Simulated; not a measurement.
# Cr(SH)2 (CrH₂S₂) (quintet): one molecule under many settings

Aim: run Cr(SH)2 (CrH₂S₂) (quintet) under a spread of inputs, and see what each costs and gives.

The runs use an electronic-structure code, Gaussian basis; the settings change from run to run.

2 further runs of the same task are left out: 1 for a known fault of the program, 1 that didn't finish.

### Step 1. The geometry

The structure was relaxed beforehand with PBE-D4 in a triple-zeta def2 set.

5 atoms, charge 0, spin multiplicity 5.

Atoms are counted from 1 here; the program's logs count them from 0.

Bond lengths: Cr1–S2 2.254 Å, Cr1–S4 2.255 Å, S2–H3 1.359 Å, S4–H5 1.359 Å. Angles: S2–Cr1–S4 179.8°, Cr1–S2–H3 95.0°, Cr1–S4–H5 95.0°.

As a file:

```xyz
5
charge 0, multiplicity 5
Cr    0.0029    0.0010   -0.0009
S    -0.0698    0.0347    2.2522
H     1.1913    0.5178    2.4037
S     0.0681   -0.0337   -2.2542
H    -1.1925   -0.5198   -2.4008
```

### Step 2. PBE0/aug-cc-pVDZ

This run has D4 dispersion.

Input file in.yaml:

```yaml
crystal:
  periodic: [false, false, false]
  atoms:
    - {symbol: Cr, position_ang: [0.002884, 0.000973, -0.000851]}
    - {symbol: S, position_ang: [-0.069841, 0.034685, 2.252174]}
    - {symbol: H, position_ang: [1.191336, 0.517817, 2.403654]}
    - {symbol: S, position_ang: [0.068137, -0.033700, -2.254179]}
    - {symbol: H, position_ang: [-1.192516, -0.519765, -2.400798]}
basis:
  gaussian: {orbitals: aug-cc-pVDZ}
magnetization: {spin_polarized: true, initial_magnetization: 4}
hamiltonian: {xc: {name: PBE0}, dispersion: d4}
output: {forces: true}
```

On the command line:

```bash
$ dft run in.yaml --threads 4 --pin off --events-out ev --progress --plain --max-ram 3916MiB
```

Standard output:

```text
Functional definition: PBE0
  name "PBE0"
  cite "Adamo & Barone, J. Chem. Phys. 110, 6158 (1999) doi:10.1063/1.478522"
  cite "Perdew, Burke & Ernzerhof, Phys. Rev. Lett. 77, 3865 (1996) doi:10.1103/PhysRevLett.77.3865"
  parent pbe
  parameter a = 0.25
  parameter kappa = 0.804
  parameter beta = 0.06672455060314922
  exchange = (1 - a)*pbe_x(kappa = kappa, mu = beta*pi^2/3) + a*exact_x
  correlation = pbe_c(beta = beta)
1357 factors; integrals over basis functions are off by at most 1.2e-3 eV
mean field evaluation 1: about -50108.4466 eV, gradient 3.6e1 eV
mean field evaluation 2: about -50039.8466 eV, gradient 1.1e2 eV
mean field evaluation 4: about -50113.5802 eV, gradient 9.1e0 eV
mean field evaluation 8: about -50114.1050 eV, gradient 5.3e-1 eV
mean field evaluation 16: about -50114.1090 eV, gradient 1.1e-3 eV
mean field evaluation 32: about -50113.7923 eV, gradient 3.3e0 eV
mean field -50114.10904842 eV, -1841.6595389663 hartree, gradient 2.3e-6 eV, S^2 6.133468; 6 other end points of the search recorded, 0 dependent functions left out
the calculation of the forces begins
reference -50114.10910194 eV, -1841.6595409330 hartree; 31, 27 occupied and 100, 104 virtual orbitals, 1357 factors
Total energy: -50114.21288996 eV, -1841.6633550725 hartree
Atom 0 at     0.002884     0.000973    -0.000851 Å, force    -0.003028    -0.001229    -0.001196 eV/Å
Atom 1 at    -0.069841     0.034685     2.252174 Å, force    -0.000035     0.003711     0.162583 eV/Å
Atom 2 at     1.191336     0.517817     2.403654 Å, force     0.000215     0.000938     0.007300 eV/Å
Atom 3 at     0.068137    -0.033700    -2.254179 Å, force     0.002897    -0.003886    -0.162195 eV/Å
Atom 4 at    -1.192516    -0.519765    -2.400798 Å, force    -0.000049     0.000466    -0.006492 eV/Å
Dipole moment:     0.002023    -0.000012     0.000641 e Å
```

It took 10 s on 4 threads of Arm Neoverse V1, shared host.

Largest force 0.163 eV/Å, dipole 0.01 D, ⟨S²⟩ 6.133. The spin excess of 0.13 shows a contaminated determinant.

### Step 3. RPA/STO-3G

Set apart from the defaults: the search for lower states set to full.

Edit in.yaml of step 2 so:

```diff
@@ -9,5 +9,6 @@
 basis:
-  gaussian: {orbitals: aug-cc-pVDZ}
+  gaussian: {orbitals: STO-3G}
 magnetization: {spin_polarized: true, initial_magnetization: 4}
-hamiltonian: {xc: {name: PBE0}, dispersion: d4}
-output: {forces: true}
+hamiltonian: {xc: {name: PBE0}}
+correlation: {method: rpa}
+scf: {lower_state_search: full}
```

The command is unchanged.

Standard output:

```text
Functional definition: PBE0
  name "PBE0"
  cite "Adamo & Barone, J. Chem. Phys. 110, 6158 (1999) doi:10.1063/1.478522"
  cite "Perdew, Burke & Ernzerhof, Phys. Rev. Lett. 77, 3865 (1996) doi:10.1103/PhysRevLett.77.3865"
  parent pbe
  parameter a = 0.25
  parameter kappa = 0.804
  parameter beta = 0.06672455060314922
  exchange = (1 - a)*pbe_x(kappa = kappa, mu = beta*pi^2/3) + a*exact_x
  correlation = pbe_c(beta = beta)
462 factors; integrals over basis functions are off by at most 3.1e-4 eV
mean field evaluation 1: about -49551.3840 eV, gradient 4.4e1 eV
mean field evaluation 2: about -49551.4275 eV, gradient 4.4e1 eV
mean field evaluation 4: about -49562.7497 eV, gradient 2.4e1 eV
mean field evaluation 8: about -49571.2388 eV, gradient 2.7e0 eV
mean field evaluation 16: about -49571.3057 eV, gradient 2.2e-1 eV
mean field evaluation 32: about -49571.5859 eV, gradient 6.6e-1 eV
mean field evaluation 64: about -49512.7609 eV, gradient 4.6e1 eV
mean field evaluation 96: about -49571.5000 eV, gradient 4.6e0 eV
mean field evaluation 128: about -49566.6106 eV, gradient 1.2e1 eV
mean field -49571.59263475 eV, -1821.7224284948 hartree, gradient 2.5e-6 eV, S^2 6.022665; 11 other end points of the search recorded, 0 dependent functions left out
15 core orbitals not correlated: weight in the atoms' cores, before any rotation towards them, 1.000 or more for the frozen orbitals, at most 0.000 for the correlated occupied ones
reference -49523.37083606 eV, -1819.9503100789 hartree; 16, 12 occupied and 7, 11 virtual orbitals, 462 factors
Total energy: -49530.22148116 eV, -1820.2020666428 hartree
```

It took 3.5 s on 4 threads of Arm Neoverse V1, shared host.

⟨S²⟩ 6.023.

### Step 4. wB97M-V/def2-mTZVPP

Options: coordinates scaled by 1.25.

Input file in.yaml:

```yaml
crystal:
  periodic: [false, false, false]
  atoms:
    - {symbol: Cr, position_ang: [0.003605, 0.001216, -0.001063]}
    - {symbol: S, position_ang: [-0.087302, 0.043356, 2.815217]}
    - {symbol: H, position_ang: [1.489170, 0.647272, 3.004567]}
    - {symbol: S, position_ang: [0.085172, -0.042124, -2.817724]}
    - {symbol: H, position_ang: [-1.490645, -0.649706, -3.000997]}
basis:
  gaussian: {orbitals: def2-mTZVPP}
magnetization: {spin_polarized: true, initial_magnetization: 4}
hamiltonian: {xc: {name: wB97M-V}}
scf: {omitted_lower_state_checks: [starts]}
```

Same command.

Standard output:

```text
Functional definition: wB97M-V
  name "wB97M-V"
  cite "Mardirossian & Head-Gordon, J. Chem. Phys. 144, 214110 (2016) doi:10.1063/1.4952647"
  cite "Becke, J. Chem. Phys. 107, 8554 (1997) doi:10.1063/1.475007"
  cite "Vydrov & Van Voorhis, J. Chem. Phys. 133, 244103 (2010) doi:10.1063/1.3521275"
  # Of w^i u^j: cxij and so on, Table III.
  parameter omega = 0.3/bohr
  parameter cx = 0.15
  parameter cx01 = 1.007
  parameter cx10 = 0.259
  parameter css00 = 0.443
  parameter css04 = -1.437
  parameter css10 = -4.535
  parameter css20 = -3.390
  parameter css43 = 4.278
  parameter cos00 = 1.000
  parameter cos10 = 1.358
  parameter cos20 = 2.924
  parameter cos21 = -8.812
  parameter cos60 = -1.390
  parameter cos61 = 9.142
  parameter b = 6.0
  parameter c = 0.01
  gx(w, u) = 1 - cx + cx01*u + cx10*w
  gss(w, u) = css00 + css04*u^4 + css10*w + css20*w^2 + css43*w^4*u^3
  gos(w, u) = cos00 + cos10*w + (cos20 + cos21*u)*w^2 + (cos60 + cos61*u)*w^6
  exchange = spin_sum(e_x_unif_sr(omega)*gx(b97_w, b97_u_x)) + cx*exact_x_sr(omega) + exact_x_lr(omega)
  correlation = spin_sum(e_c_pw_mod_same_spin*gss(b97_w, b97_u_same))
      + integral(e_c_pw_mod_opposite_spin*gos(b97_w_opposite, b97_u_opposite)) + vv10(b, c)
these checks for a lower state are left out or cut short: starts
925 factors; integrals over basis functions are off by at most 9.1e-4 eV
232 factors; integrals over basis functions are off by at most 9.3e-6 eV
mean field evaluation 1: about -50117.3677 eV, gradient 1.6e1 eV
mean field evaluation 2: about -50118.4395 eV, gradient 1.3e1 eV
mean field evaluation 4: about -50119.5788 eV, gradient 2.3e0 eV
mean field evaluation 8: about -50119.7028 eV, gradient 5.8e-1 eV
mean field evaluation 16: about -50119.7361 eV, gradient 2.4e-2 eV
mean field evaluation 32: about -50119.7361 eV, gradient 2.4e-4 eV
mean field evaluation 64: about -50119.7850 eV, gradient 4.7e-6 eV
mean field -50119.78500953 eV, -1841.8681266898 hartree, gradient 3.8e-6 eV, S^2 6.070340; 1 other end points of the search recorded, 0 dependent functions left out
reference -50119.78505441 eV, -1841.8681283390 hartree; 31, 27 occupied and 66, 70 virtual orbitals, 925 factors
Total energy: -50119.78505441 eV, -1841.8681283390 hartree
Checks for a lower state left out: starts
```

Wall time 32 s (4 threads of Arm Neoverse V1, shared host).

⟨S²⟩ 6.070.

### Step 5. PBE/aug-cc-pVDZ

Set apart from the defaults: a grid of angular degree 23, D4 dispersion.

Input file in.yaml:

```yaml
crystal:
  periodic: [false, false, false]
  atoms:
    - {symbol: Cr, position_ang: [0.002884, 0.000973, -0.000851]}
    - {symbol: S, position_ang: [-0.069841, 0.034685, 2.252174]}
    - {symbol: H, position_ang: [1.191336, 0.517817, 2.403654]}
    - {symbol: S, position_ang: [0.068137, -0.033700, -2.254179]}
    - {symbol: H, position_ang: [-1.192516, -0.519765, -2.400798]}
basis:
  gaussian: {orbitals: aug-cc-pVDZ, final_grid: {core_spheres: 8, valence_spheres: 7, degree: 23}}
magnetization: {spin_polarized: true, initial_magnetization: 4}
hamiltonian: {xc: {name: PBE}, dispersion: d4}
scf: {omitted_lower_state_checks: [starts]}
output: {forces: true}
```

The command is unchanged.

Standard output:

```text
Functional definition: PBE
  name "PBE"
  cite "Perdew, Burke & Ernzerhof, Phys. Rev. Lett. 77, 3865 (1996) doi:10.1103/PhysRevLett.77.3865"
  parent pbe
  parameter kappa = 0.804
  parameter beta = 0.06672455060314922
  exchange = pbe_x(kappa = kappa, mu = beta*pi^2/3)
  correlation = pbe_c(beta = beta)
these checks for a lower state are left out or cut short: starts
1349 factors; their error is unknown
mean field evaluation 1: about -50067.1046 eV, gradient 1.1e2 eV
mean field evaluation 2: about -49822.1319 eV, gradient 2.3e2 eV
mean field evaluation 4: about -50109.8248 eV, gradient 1.7e1 eV
mean field evaluation 8: about -50111.8543 eV, gradient 4.1e-1 eV
mean field evaluation 16: about -50111.8348 eV, gradient 6.7e-4 eV
mean field -50111.83478761 eV, -1841.5759614230 hartree, gradient 3.3e-5 eV, S^2 6.147536; 0 other end points of the search recorded, 0 dependent functions left out
the calculation of the forces begins
reference -50111.83485948 eV, -1841.5759640642 hartree; 31, 27 occupied and 100, 104 virtual orbitals, 1349 factors
Total energy: -50111.95643775 eV, -1841.5804319831 hartree
Atom 0 at     0.002884     0.000973    -0.000851 Å, force    -0.002623    -0.001059    -0.001156 eV/Å
Atom 1 at    -0.069841     0.034685     2.252174 Å, force    -0.292950    -0.109955     0.073577 eV/Å
Atom 2 at     1.191336     0.517817     2.403654 Å, force     0.296317     0.114465     0.046116 eV/Å
Atom 3 at     0.068137    -0.033700    -2.254179 Å, force     0.295278     0.110282    -0.074254 eV/Å
Atom 4 at    -1.192516    -0.519765    -2.400798 Å, force    -0.296021    -0.113733    -0.044283 eV/Å
Dipole moment:     0.001539    -0.000070     0.000579 e Å
Checks for a lower state left out: starts
```

Run time: 2 s. Hardware: 4 threads of Arm Neoverse V1, shared host.

Largest force 0.324 eV/Å, dipole 0.01 D, ⟨S²⟩ 6.148. The spin excess of 0.15 shows a contaminated determinant.

### Step 6. The runs in one table

```tsv
level	charge	multiplicity	geometry	functions	energy (eV)	time
PBE0/aug-cc-pVDZ	0	5	relaxed	131	-50114.213	10 s
RPA/STO-3G	0	5	relaxed	38	-49530.221	3.5 s
wB97M-V/def2-mTZVPP	0	5	scaled	97	-50119.785	32 s
PBE/aug-cc-pVDZ	0	5	relaxed	131	-50111.956	2 s
```

### Step 7. Summary of results

| quantity | value |
| --- | --- |
| runs | 4 |
| quickest | PBE/aug-cc-pVDZ, 2 s |
| slowest | wB97M-V/def2-mTZVPP, 32 s |
| spread of total energies, same state and geometry | 584.0 eV |
| dipole, same state and geometry | 0.01 to 0.01 D |

What this shows: wB97M-V/def2-mTZVPP took 16 times as long as PBE/aug-cc-pVDZ. The jobs differ in tasks and options as well as level. The totals spread over 584 eV; they can't be compared across methods or bases. At the PBE-D4/def2-TZVP geometry and in the same state, runs without warnings or point charges leave forces up to 0.32 eV/Å (PBE/aug-cc-pVDZ).
